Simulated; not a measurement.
Program: an electronic-structure code.

The input (input.yaml):

```yaml
accuracy: low
crystal:
  lattice:
    - [5.81166, 0.0, 0.0]
    - [-2.90583, 5.033045, 0.0]
    - [0.0, 0.0, 15.256475]
  atoms:
    - { symbol: W, position: [0.0, 0.0, 0.0655459] }
    - { symbol: C, position: [0.32441723, 0.16355628, 0.15265641] }
    - { symbol: W, position: [-0.00040004, 0.00654776, 0.25288892] }
    - { symbol: C, position: [0.32640205, 0.17834879, 0.32511285] }
    - { symbol: W, position: [1.0e-08, 0.50000001, 0.0655459] }
    - { symbol: C, position: [0.32350683, 0.65594301, 0.15452586] }
    - { symbol: W, position: [-0.00269297, 0.50310941, 0.25412252] }
    - { symbol: C, position: [0.32141419, 0.66732619, 0.32288894] }
    - { symbol: W, position: [0.49999999, 0.0, 0.0655459] }
    - { symbol: C, position: [0.8366733, 0.16925953, 0.1520418] }
    - { symbol: W, position: [0.49673258, 0.00887929, 0.25391183] }
    - { symbol: C, position: [0.81915743, 0.17775486, 0.32535847] }
    - { symbol: W, position: [0.5, 0.50000001, 0.0655459] }
    - { symbol: C, position: [0.83206348, 0.66343099, 0.15178643] }
    - { symbol: W, position: [0.49679256, 0.50159106, 0.25082366] }
    - { symbol: C, position: [0.84272403, 0.68532789, 0.3248035] }
basis:
  ecutwfc: 420.0
kpoints:
  mp_grid: { grid: [2, 2, 1] }
hamiltonian:
  xc: pbe
  dispersion: d3bj
  pseudopotentials: { kind: paw, paw: { folder: soft_1 } }
scf:
  occupations: { method: fermi_dirac, width: 0.05 }
  lower_state_search: "off"
  max_iter: 78
md:
  timestep: 4
  n_steps: 25
  ensemble: nvt_langevin
  temperature: 100000.0
  initial_velocities: maxwell_boltzmann
  seed: 121127
  friction: 0.005
  constraints: [{ sites: [0, 4, 8, 12] }]
```

Run as:

```bash
$ dft run input.yaml --threads 1 --pin off --max-ram 3072MiB --backend cpu --events-out ev --progress --plain --runs-dir out
```

What happens when this is run, and what is wrong with the input?

The starting temperature is far beyond what bonds survive. The program accepted the input, but its numbers aren't properties of this system. The calculation hadn't finished when its time ran out.

```
WARN: dispersion: an atom stands within reach of a switch of its C6 between two reference coordination numbers of its element: through that C6 alone, e_disp changes by 0.025 eV or more while the distances to its neighbours run over a stretch of 0.05 Å that contains this geometry (sites counted from …
md step     0: t =     0.00 fs  T = 100000.0 K  F+E_penalty+E_count = -85084.80796895 eV  E_kin = 155.111999 eV  (14 SCF iters)
[... lines left out ...]
Error: SIGTERM received: cancelled by the caller after 1 completed SCF iterations
```

The PBE-D3(BJ) dynamics run behind this (16 atoms in its input) was stopped at its time limit after 4 min of wall time on one thread of Intel Xeon Platinum 8259CL (Skylake/Cascade Lake), with a peak memory of 0.76 GiB. The host was shared, and the program was a development build.
